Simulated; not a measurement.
**AlB2FH2OS: Born-Oppenheimer dynamics**

What does AlB2FH2OS do in its first 100 fs with a Langevin thermostat, with the temperature set to 1000 K?

Method: revPBE/6-31G* with D3(BJ) dispersion; program: unnamed code, Gaussian basis.

## 1. Structure used throughout

The structure was relaxed beforehand with PBE0-D4 in a triple-zeta def2 set.

SMILES `[F][Al]1[BH]O[B]1S`, 8 atoms, charge 0, spin multiplicity 1.

Atoms are counted from 1 here; the program's logs count them from 0.

Bond lengths: F1–Al2 1.650 Å, Al2–B3 2.135 Å, Al2–B5 2.122 Å, B3–O4 1.386 Å, B3–H7 1.195 Å, O4–B5 1.407 Å, B5–S6 1.777 Å, S6–H8 1.349 Å. Angles: F1–Al2–B3 147.5°, F1–Al2–B5 144.9°, B3–Al2–B5 67.7°, Al2–B3–O4 88.1°, Al2–B3–H7 153.9°, O4–B3–H7 117.9°, B3–O4–B5 116.1°, Al2–B5–O4 88.1°, Al2–B5–S6 150.0°, O4–B5–S6 121.9°, B5–S6–H8 97.8°.

## 2. Dynamics

Input file in.yaml:

```yaml
crystal:
  periodic: [false, false, false]
  atoms:
    - {symbol: F, position_ang: [-0.062852, 3.294582, -0.191323]}
    - {symbol: Al, position_ang: [0.167788, 1.667615, -0.046764]}
    - {symbol: B, position_ang: [1.513623, 0.073258, 0.404656]}
    - {symbol: O, position_ang: [0.474976, -0.812138, 0.161063]}
    - {symbol: B, position_ang: [-0.754565, -0.236595, -0.207603]}
    - {symbol: S, position_ang: [-2.188298, -1.226893, -0.555082]}
    - {symbol: H, position_ang: [2.573488, -0.380095, 0.720460]}
    - {symbol: H, position_ang: [-1.632060, -2.436734, -0.341205]}
basis:
  gaussian: {orbitals: "6-31G*"}
hamiltonian: {xc: {name: revPBE}, dispersion: d3bj}
md: {timestep: 2 fs, n_steps: 50, ensemble: nvt_langevin, temperature: 1000, initial_velocities: maxwell_boltzmann, friction: 0.01, seed: 532}
```

On the command line:

```console
dft run in.yaml --threads 4 --pin off --events-out ev --progress --plain --max-ram 10444MiB
```

What it wrote:

```text
Functional definition: revPBE
  name "revPBE"
  cite "Zhang & Yang, Phys. Rev. Lett. 80, 890 (1998) doi:10.1103/PhysRevLett.80.890"
  cite "Perdew, Burke & Ernzerhof, Phys. Rev. Lett. 77, 3865 (1996) doi:10.1103/PhysRevLett.77.3865"
  parameter kappa = 1.245
  parameter beta = 0.06672455060314922
  exchange = pbe_x(kappa = kappa, mu = beta*pi^2/3)
  correlation = pbe_c(beta = beta)
1043 factors; their error is unknown
mean field evaluation 1: about -23571.6600 eV, gradient 5.7e1 eV
mean field evaluation 2: about -23531.8193 eV, gradient 1.5e2 eV
mean field evaluation 4: about -23577.7161 eV, gradient 1.3e1 eV
mean field evaluation 8: about -23577.9923 eV, gradient 1.2e-1 eV
mean field evaluation 16: about -23577.9286 eV, gradient 1.1e-3 eV
mean field -23577.92856777 eV, -866.4728931714 hartree, gradient 7.5e-5 eV, S^2 0.000000; 0 other end points of the search recorded, 0 dependent functions left out
the calculation of the forces begins
reference -23577.92862376 eV, -866.4728952292 hartree; 29, 29 occupied and 73, 73 virtual orbitals, 1043 factors
md step     0: t =     0.00 fs  T =   875.0 K  F+E_penalty+E_count = -23578.34809457 eV  E_kin = 0.904820 eV  (29 SCF iters)
these checks for a lower state are left out or cut short: starts, cluster_reference, orbital_swaps, neighbouring_geometries, increment
1043 factors; their error is unknown
mean field -23577.65654060 eV, -866.4628963575 hartree, gradient 1.2e-5 eV, S^2 0.000000; 0 other end points of the search recorded, 0 dependent functions left out
the calculation of the forces begins
reference -23577.65659660 eV, -866.4628984153 hartree; 29, 29 occupied and 73, 73 virtual orbitals, 1043 factors
md step     1: t =     2.00 fs  T =   596.3 K  F+E_penalty+E_count = -23578.07559271 eV  E_kin = 0.616633 eV  (30 SCF iters, 5 dispersion substeps)
these checks for a lower state are left out or cut short: starts, cluster_reference, orbital_swaps, neighbouring_geometries, increment
1043 factors; their error is unknown
mean field evaluation 32: about -23577.5514 eV, gradient 1.2e-5 eV
mean field -23577.55142744 eV, -866.4590335202 hartree, gradient 1.2e-5 eV, S^2 0.000000; 0 other end points of the search recorded, 0 dependent functions left out
the calculation of the forces begins
reference -23577.55148353 eV, -866.4590355814 hartree; 29, 29 occupied and 73, 73 virtual orbitals, 1043 factors
md step     2: t =     4.00 fs  T =   490.6 K  F+E_penalty+E_count = -23577.97100091 eV  E_kin = 0.507350 eV  (31 SCF iters, 5 dispersion substeps)
[... from here on, the SCF cycles and remarks between the steps are left out ...]
md step     3: t =     6.00 fs  T =   693.8 K  F+E_penalty+E_count = -23578.04915638 eV  E_kin = 0.717400 eV  (31 SCF iters, 5 dispersion substeps)
md step     4: t =     8.00 fs  T =   783.7 K  F+E_penalty+E_count = -23578.05148846 eV  E_kin = 0.810358 eV  (30 SCF iters, 5 dispersion substeps)
md step     5: t =    10.00 fs  T =   725.8 K  F+E_penalty+E_count = -23577.89316210 eV  E_kin = 0.750577 eV  (31 SCF iters, 5 dispersion substeps)
md step     6: t =    12.00 fs  T =   928.4 K  F+E_penalty+E_count = -23578.13980953 eV  E_kin = 0.960034 eV  (31 SCF iters, 5 dispersion substeps)
md step     7: t =    14.00 fs  T =   772.1 K  F+E_penalty+E_count = -23578.00953268 eV  E_kin = 0.798367 eV  (31 SCF iters, 5 dispersion substeps)
md step     8: t =    16.00 fs  T =   637.5 K  F+E_penalty+E_count = -23577.97316777 eV  E_kin = 0.659185 eV  (32 SCF iters, 5 dispersion substeps)
md step     9: t =    18.00 fs  T =   663.7 K  F+E_penalty+E_count = -23578.02987012 eV  E_kin = 0.686369 eV  (31 SCF iters, 5 dispersion substeps)
md step    10: t =    20.00 fs  T =   787.3 K  F+E_penalty+E_count = -23577.93827202 eV  E_kin = 0.814113 eV  (31 SCF iters, 5 dispersion substeps)
md step    11: t =    22.00 fs  T =   658.8 K  F+E_penalty+E_count = -23577.69397573 eV  E_kin = 0.681234 eV  (31 SCF iters, 5 dispersion substeps)
md step    12: t =    24.00 fs  T =   869.7 K  F+E_penalty+E_count = -23578.00568648 eV  E_kin = 0.899335 eV  (31 SCF iters, 5 dispersion substeps)
md step    13: t =    26.00 fs  T =   868.4 K  F+E_penalty+E_count = -23577.95595825 eV  E_kin = 0.897995 eV  (31 SCF iters, 5 dispersion substeps)
md step    14: t =    28.00 fs  T =   457.2 K  F+E_penalty+E_count = -23577.59317218 eV  E_kin = 0.472751 eV  (31 SCF iters, 5 dispersion substeps)
md step    15: t =    30.00 fs  T =   680.9 K  F+E_penalty+E_count = -23577.90220622 eV  E_kin = 0.704090 eV  (31 SCF iters, 5 dispersion substeps)
md step    16: t =    32.00 fs  T =   609.8 K  F+E_penalty+E_count = -23577.93655653 eV  E_kin = 0.630621 eV  (32 SCF iters, 5 dispersion substeps)
md step    17: t =    34.00 fs  T =   451.4 K  F+E_penalty+E_count = -23577.70498204 eV  E_kin = 0.466777 eV  (32 SCF iters, 5 dispersion substeps)
md step    18: t =    36.00 fs  T =   628.9 K  F+E_penalty+E_count = -23577.84947962 eV  E_kin = 0.650314 eV  (31 SCF iters, 5 dispersion substeps)
md step    19: t =    38.00 fs  T =   864.6 K  F+E_penalty+E_count = -23577.97879437 eV  E_kin = 0.894064 eV  (32 SCF iters, 5 dispersion substeps)
md step    20: t =    40.00 fs  T =   628.6 K  F+E_penalty+E_count = -23577.55779961 eV  E_kin = 0.650002 eV  (31 SCF iters, 5 dispersion substeps)
md step    21: t =    42.00 fs  T =   791.5 K  F+E_penalty+E_count = -23577.67244224 eV  E_kin = 0.818460 eV  (33 SCF iters, 5 dispersion substeps)
md step    22: t =    44.00 fs  T =   976.8 K  F+E_penalty+E_count = -23577.76933545 eV  E_kin = 1.010141 eV  (32 SCF iters, 5 dispersion substeps)
md step    23: t =    46.00 fs  T =   902.5 K  F+E_penalty+E_count = -23577.61002231 eV  E_kin = 0.933252 eV  (32 SCF iters, 5 dispersion substeps)
md step    24: t =    48.00 fs  T =   878.8 K  F+E_penalty+E_count = -23577.55047138 eV  E_kin = 0.908769 eV  (32 SCF iters, 5 dispersion substeps)
md step    25: t =    50.00 fs  T =  1071.9 K  F+E_penalty+E_count = -23577.98613773 eV  E_kin = 1.108464 eV  (31 SCF iters, 5 dispersion substeps)
md step    26: t =    52.00 fs  T =   765.6 K  F+E_penalty+E_count = -23577.83222915 eV  E_kin = 0.791664 eV  (31 SCF iters, 7 dispersion substeps)
md step    27: t =    54.00 fs  T =   674.4 K  F+E_penalty+E_count = -23577.60859026 eV  E_kin = 0.697418 eV  (33 SCF iters, 7 dispersion substeps)
md step    28: t =    56.00 fs  T =   757.5 K  F+E_penalty+E_count = -23577.79632079 eV  E_kin = 0.783318 eV  (31 SCF iters, 7 dispersion substeps)
md step    29: t =    58.00 fs  T =   824.4 K  F+E_penalty+E_count = -23577.84326227 eV  E_kin = 0.852531 eV  (31 SCF iters, 7 dispersion substeps)
md step    30: t =    60.00 fs  T =   658.7 K  F+E_penalty+E_count = -23577.58109954 eV  E_kin = 0.681155 eV  (31 SCF iters, 7 dispersion substeps)
md step    31: t =    62.00 fs  T =   800.0 K  F+E_penalty+E_count = -23577.80165678 eV  E_kin = 0.827307 eV  (31 SCF iters, 7 dispersion substeps)
md step    32: t =    64.00 fs  T =   633.7 K  F+E_penalty+E_count = -23577.67465864 eV  E_kin = 0.655313 eV  (31 SCF iters, 7 dispersion substeps)
md step    33: t =    66.00 fs  T =   502.4 K  F+E_penalty+E_count = -23577.50440556 eV  E_kin = 0.519489 eV  (31 SCF iters, 7 dispersion substeps)
md step    34: t =    68.00 fs  T =   552.9 K  F+E_penalty+E_count = -23577.64349880 eV  E_kin = 0.571730 eV  (32 SCF iters, 7 dispersion substeps)
md step    35: t =    70.00 fs  T =   625.2 K  F+E_penalty+E_count = -23577.74874151 eV  E_kin = 0.646478 eV  (33 SCF iters, 7 dispersion substeps)
md step    36: t =    72.00 fs  T =   445.4 K  F+E_penalty+E_count = -23577.55099394 eV  E_kin = 0.460563 eV  (32 SCF iters, 7 dispersion substeps)
md step    37: t =    74.00 fs  T =   569.4 K  F+E_penalty+E_count = -23577.71858438 eV  E_kin = 0.588789 eV  (34 SCF iters, 7 dispersion substeps)
md step    38: t =    76.00 fs  T =   674.3 K  F+E_penalty+E_count = -23577.79170802 eV  E_kin = 0.697297 eV  (31 SCF iters, 7 dispersion substeps)
md step    39: t =    78.00 fs  T =   543.8 K  F+E_penalty+E_count = -23577.62496291 eV  E_kin = 0.562337 eV  (32 SCF iters, 7 dispersion substeps)
md step    40: t =    80.00 fs  T =   454.7 K  F+E_penalty+E_count = -23577.61377206 eV  E_kin = 0.470204 eV  (32 SCF iters, 7 dispersion substeps)
md step    41: t =    82.00 fs  T =   516.9 K  F+E_penalty+E_count = -23577.70437129 eV  E_kin = 0.534513 eV  (31 SCF iters, 7 dispersion substeps)
md step    42: t =    84.00 fs  T =   456.2 K  F+E_penalty+E_count = -23577.57368486 eV  E_kin = 0.471715 eV  (32 SCF iters, 7 dispersion substeps)
md step    43: t =    86.00 fs  T =   317.0 K  F+E_penalty+E_count = -23577.31004584 eV  E_kin = 0.327781 eV  (31 SCF iters, 7 dispersion substeps)
md step    44: t =    88.00 fs  T =   440.3 K  F+E_penalty+E_count = -23577.48631995 eV  E_kin = 0.455287 eV  (31 SCF iters, 7 dispersion substeps)
md step    45: t =    90.00 fs  T =   300.3 K  F+E_penalty+E_count = -23577.33160072 eV  E_kin = 0.310499 eV  (32 SCF iters, 7 dispersion substeps)
md step    46: t =    92.00 fs  T =   357.9 K  F+E_penalty+E_count = -23577.32007534 eV  E_kin = 0.370144 eV  (31 SCF iters, 7 dispersion substeps)
md step    47: t =    94.00 fs  T =   742.7 K  F+E_penalty+E_count = -23577.60410150 eV  E_kin = 0.767998 eV  (31 SCF iters, 7 dispersion substeps)
md step    48: t =    96.00 fs  T =   997.1 K  F+E_penalty+E_count = -23577.70391176 eV  E_kin = 1.031085 eV  (32 SCF iters, 7 dispersion substeps)
md step    49: t =    98.00 fs  T =   795.2 K  F+E_penalty+E_count = -23577.62612322 eV  E_kin = 0.822250 eV  (32 SCF iters, 7 dispersion substeps)
these checks for a lower state are left out or cut short: starts, cluster_reference, orbital_swaps, neighbouring_geometries, increment
1043 factors; their error is unknown
mean field -23577.31250579 eV, -866.4502533115 hartree, gradient 1.6e-5 eV, S^2 0.000000; 0 other end points of the search recorded, 0 dependent functions left out
the calculation of the forces begins
reference -23577.31256049 eV, -866.4502553215 hartree; 29, 29 occupied and 73, 73 virtual orbitals, 1043 factors
1043 factors; their error is unknown
mean field evaluation 416: about -23574.8633 eV, gradient 3.5e1 eV
mean field -23577.31250579 eV, -866.4502533115 hartree, gradient 1.6e-5 eV, S^2 0.000000; 1 other end points of the search recorded, 0 dependent functions left out
the calculation of the forces begins
reference -23577.31256049 eV, -866.4502553215 hartree; 29, 29 occupied and 73, 73 virtual orbitals, 1043 factors
md step    50: t =   100.00 fs  T =   872.1 K  F+E_penalty+E_count = -23577.74997106 eV  E_kin = 0.901841 eV  (31 SCF iters, 7 dispersion substeps)
Total energy: -23577.75002576 eV, -866.4663318736 hartree
Atom 0 at     0.204824     3.230595    -0.197816 Å, force    -0.379821    -0.135276    -0.176786 eV/Å
Atom 1 at    -0.018943     1.573361    -0.434968 Å, force     0.300144     0.003033     0.311689 eV/Å
Atom 2 at     1.275186     0.062699     0.330585 Å, force    -0.816111    -0.674066     1.065539 eV/Å
Atom 3 at     0.132833    -0.509562     1.003237 Å, force    -0.233731     0.265615    -1.357357 eV/Å
Atom 4 at    -0.996696    -0.276064     0.096584 Å, force     1.926517     1.886917     1.180002 eV/Å
Atom 5 at    -1.866394    -1.544514    -0.666749 Å, force    -0.722535    -2.005016    -0.737685 eV/Å
Atom 6 at     2.240538    -0.587693     0.626031 Å, force     0.451962     0.208669    -0.327274 eV/Å
Atom 7 at    -1.037953    -2.617878    -0.321527 Å, force    -0.526425     0.450124     0.041872 eV/Å
Dipole moment:    -0.053883    -0.355399    -0.193126 e Å
```

Run time: 53 s. Hardware: 4 threads of Arm Neoverse V1, shared host; peak memory 0.42 GiB.

## 3. The trajectory

Every 4 steps, with energies from the start:

```
time (fs)  T (K)  potential (meV)  S6–H8 (Å)
      0.0    875              0.0      1.349
      8.0    784            296.6      1.486
     16.0    637            374.9      1.299
     24.0    870            342.4      1.427
     32.0    610            411.5      1.458
     40.0    629            790.3      1.245
     48.0    879            797.6      1.515
     56.0    758            551.8      1.352
     64.0    634            673.4      1.330
     72.0    445            797.1      1.423
     80.0    455            734.3      1.341
     88.0    440            861.8      1.359
     96.0    997            644.2      1.408
```

Positions (Å) and forces (eV/Å) at 100.0 fs:

```xyz
8

F     0.205    3.231   -0.198   -0.380   -0.135   -0.177
Al   -0.019    1.573   -0.435    0.300    0.003    0.312
B     1.275    0.063    0.331   -0.816   -0.674    1.066
O     0.133   -0.510    1.003   -0.234    0.266   -1.357
B    -0.997   -0.276    0.097    1.927    1.887    1.180
S    -1.866   -1.545   -0.667   -0.723   -2.005   -0.738
H     2.241   -0.588    0.626    0.452    0.209   -0.327
H    -1.038   -2.618   -0.322   -0.526    0.450    0.042
```

## 4. Outcome

```
                         quantity                           value
                           length              50 steps of 2.0 fs
temperature, first and last frame                      875, 872 K
         temperature, second half  mean 629 K, from 300 to 1072 K
           swing of the potential                        1038 meV
                   range of S6–H8                1.232 to 1.529 Å
```

**Reading.** From 875 K at the start the temperature swings between 300 and 1072 K: with 8 atoms it has no steady value yet; energy flows between kinetic and potential parts, and any thermostat adds or takes heat. The first value differs from the one set because the log counts other degrees of freedom than the draw of velocities did. S6–H8 swings as far as any bond, by 0.30 Å; no bond breaks. A run of 100 fs gives no averages.
